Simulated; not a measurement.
# Zr3TiN4: one candidate of a structure search, part 2 of 2

Aim: relax a trial structure of Zr3TiN4 and see where it ends.

DFT PBE, scalar-relativistic, plane waves, PAW.

## 4. Relaxation on the finer mesh

The end of the coarse run is made exact in the group found at a tolerance of 0.06 Å and reduced to its primitive cell. The moments had died out, so spin is switched off.

File input.yaml:

```yaml
crystal:
  lattice:
    - [4.5280445082, 0.0, 0.0]
    - [0.0, 4.5280445082, 0.0]
    - [0.0, 0.0, 4.5280445082]
  atoms:
    - { symbol: Zr, position: [0.5, 0.0, 0.5] }
    - { symbol: Zr, position: [0.0, 0.5, 0.5] }
    - { symbol: Zr, position: [0.5, 0.5, 0.0] }
    - { symbol: Ti, position: [0.0, 0.0, 0.0] }
    - { symbol: "N", position: [0.5, 0.5, 0.5] }
    - { symbol: "N", position: [0.0, 0.5, 0.0] }
    - { symbol: "N", position: [0.5, 0.0, 0.0] }
    - { symbol: "N", position: [0.0, 0.0, 0.5] }
basis:
  ecutwfc: 420
kpoints:
  mp_grid: { grid: [8, 8, 8] }
hamiltonian:
  xc: pbe
scf:
  occupations: { method: gaussian, width: 0.1 }
output:
  forces: true
  stress: true
  eigenvalues: true
relax:
  adjacent_minimum: "off"
  f_tol: 0.01
  max_steps: 80
  cell: { stress_tol: 0.05 }
```

Run with:

```bash
> dft run input.yaml --threads 1 --pin off --max-ram 2560MiB --backend cpu --events-out ev --progress --plain --runs-dir out
```

Output, shortened:

```text
Warning: RAYON_NUM_THREADS=1 ignored (pool sized by the plan → 1); use --threads N
[...]
Pseudopotentials: kind: paw
Pseudopotential: Zr, paw, valence charge 12, recommended cutoff 420 eV (normal), Zr.paw
Pseudopotential: Ti, paw, valence charge 12, recommended cutoff 420 eV (normal), Ti.paw
Pseudopotential: N, paw, valence charge 5, recommended cutoff 420 eV (normal), N.paw
Functional definition: PBE
[...]
Crystal: 8 atoms, lattice volume = 92.839 Å³
Basis set: ecut = 420 eV, 1839 PW (Γ), exchange–correlation on 64×64×64 points (8 copies of the dense FFT grid, shifted against one another)
Bands: 42, of which v1, the nominal top of the filled ones, is band 34 counted from 1 (33 counted from 0)
Symmetry: 48 space group operations
Space group: Pm-3m (ITA 221), of the structure as read, at distance tolerance 4.5e-5 Å
k-points: 35 of 512
[...]
--- Relaxed structure (2 steps of the walk, 2 accepted, 1 SCFs on fresh bases) ---
  F+E_penalty+E_count = -16600.64266682 eV   max|allowed force component| = 6.820e-30 eV/Å   (the final SCF, on the basis selected at the relaxed cell)
  cell:  # Å, volume = 92.7925 Å³
    - [4.527282982299213, -8.024708101613482e-36, -4.012354050806741e-36]
    - [-8.024708101613482e-36, 4.527282982299213, -4.012354050806741e-36]
    - [-8.024708101613482e-36, -4.012354050806741e-36, 4.527282982299213]
  atoms:
    - { symbol: Zr, position: [0.5, 6.219657390172103e-40, 0.5] }
    - { symbol: Zr, position: [1.5684353418691746e-39, 0.5, 0.5] }
    - { symbol: Zr, position: [0.5, 0.5, -2.704198865291565e-40] }
    - { symbol: Ti, position: [4.272634207161145e-39, 1.892939205704304e-40, 5.9492375036421005e-40] }
    - { symbol: N, position: [0.5, 0.5, 0.5] }
    - { symbol: N, position: [2.4337789787627427e-39, 0.5, -5.408397730584801e-41] }
    - { symbol: N, position: [0.5, -1.1087215347696753e-39, -2.704198865291565e-40] }
    - { symbol: N, position: [1.4602673872576456e-39, -2.4337789787627427e-40, 0.5] }
```

Wall time 16 s (1 thread of Intel Xeon Gold 6455B (Sapphire Rapids), shared host); peak memory 0.48 GiB.

The steps of the relaxation:

```
step  energy from step 1 (eV/cell)  largest force component (eV/Å)  pressure (GPa)  volume (Å³)
   1                        0.0000                          0.0000           -0.09        92.84
   2                       -0.0001                          0.0000            0.04        92.79
   3                       -0.0001                          0.0000            0.04        92.79
```

Step 1 is the start. Step 3 repeats the geometry before it on a plane-wave basis chosen anew for that cell, so its energy need not be comparable with the rows above.

|  | before | after | change |
| --- | --- | --- | --- |
| a (Å) | 4.528 | 4.527 | 0.0 % |
| b (Å) | 4.528 | 4.527 | 0.0 % |
| c (Å) | 4.528 | 4.527 | 0.0 % |
| volume (Å³/atom) | 11.60 | 11.60 | -0.1 % |
| shortest distance (Å) | 2.264 | 2.264 | 0.0 % |
| space group (0.01 Å) | Pm-3m | Pm-3m | same |

Forces and stress were held to the start's 48 operations: a distortion of lower symmetry was not tested.

## 5. Variant: ecutrho_ratio 4, f_tol 0.05, max_displacement 0.05

input.yaml, as its differences from that of step 4:

```diff
@@ -16,2 +16,3 @@
   ecutwfc: 420
+  ecutrho_ratio: 4
 kpoints:
@@ -24,8 +25,9 @@
   forces: true
+  eigenvalues: true
   stress: true
-  eigenvalues: true
 relax:
   adjacent_minimum: "off"
-  f_tol: 0.01
+  f_tol: 0.05
   max_steps: 80
   cell: { stress_tol: 0.05 }
+  max_displacement: 0.05
```

Run with:

```bash
> dft run input.yaml --threads 1 --pin off --max-ram 2560MiB --backend cpu --events-out ev --progress --plain --runs-dir out
```

Output, shortened:

```text
Warning: RAYON_NUM_THREADS=1 ignored (pool sized by the plan → 1); use --threads N
[...]
[... 5 set-up lines as earlier in the session ...]
[...]
Crystal: 8 atoms, lattice volume = 92.839 Å³
Basis set: ecut = 420 eV, 1839 PW (Γ), exchange–correlation on 64×64×64 points (8 copies of the dense FFT grid, shifted against one another)
Bands: 42, of which v1, the nominal top of the filled ones, is band 34 counted from 1 (33 counted from 0)
[... 2 set-up lines as earlier in the session ...]
k-points: 35 of 512
[...]
--- Relaxed structure (2 steps of the walk, 2 accepted, 1 SCFs on fresh bases) ---
  F+E_penalty+E_count = -16600.64266682 eV   max|allowed force component| = 6.820e-30 eV/Å   (the final SCF, on the basis selected at the relaxed cell)
  cell:  # Å, volume = 92.7925 Å³
    - [4.527282982299213, -8.024708101613482e-36, -4.012354050806741e-36]
    - [-8.024708101613482e-36, 4.527282982299213, -4.012354050806741e-36]
    - [-8.024708101613482e-36, -4.012354050806741e-36, 4.527282982299213]
  atoms:
    - { symbol: Zr, position: [0.5, 6.219657390172103e-40, 0.5] }
    - { symbol: Zr, position: [1.5684353418691746e-39, 0.5, 0.5] }
    - { symbol: Zr, position: [0.5, 0.5, -2.704198865291565e-40] }
    - { symbol: Ti, position: [4.272634207161145e-39, 1.892939205704304e-40, 5.9492375036421005e-40] }
    - { symbol: N, position: [0.5, 0.5, 0.5] }
    - { symbol: N, position: [2.4337789787627427e-39, 0.5, -5.408397730584801e-41] }
    - { symbol: N, position: [0.5, -1.1087215347696753e-39, -2.704198865291565e-40] }
    - { symbol: N, position: [1.4602673872576456e-39, -2.4337789787627427e-40, 0.5] }
```

Run time: 16 s. Hardware: 1 thread of Intel Xeon Gold 6455B (Sapphire Rapids), shared host; peak memory 0.48 GiB.

```csv
run,ending,energy change,pressure (GPa),gap (eV),force (eV/Å),cycles,time
step 4,converged,0,0.0,0.00,0.00,-,16 s
variant,converged,0.0 meV/atom,0.0,0.00,0.00,-,16 s
```

Energy and cycle count are those of the reference, so the change (convergence setting and walk settings) left the result and the number of cycles as they were.

## 6. What came out

The summary covers parts 1 to 2. Changes of volume or cell count from the first structure of part 1.

| quantity | value |
| --- | --- |
| symmetry at the end (tolerance 0.05 Å) | space group Pm-3m (No. 221) |
| conventional cell | a = 4.527 Å, b = 4.527 Å, c = 4.527 Å, α = 90.00°, β = 90.00°, γ = 90.00° |
| volume | 11.60 Å³/atom |
| energy over the elements (uncorrected; H, N, O, F and Cl as molecules) | -1.68 eV/atom |
| gap on the mesh | none (metal) |

In words: The space group Pm-3m (No. 221) is kept, and the volume per atom shrinks by 12.6 % from the first guess. It lies below the elements, which doesn't yet make it stable: competing phases were not computed in this session. No finished test with a distortion of lower symmetry is shown, so the end may be a saddle point. Other magnetic orders were not searched.
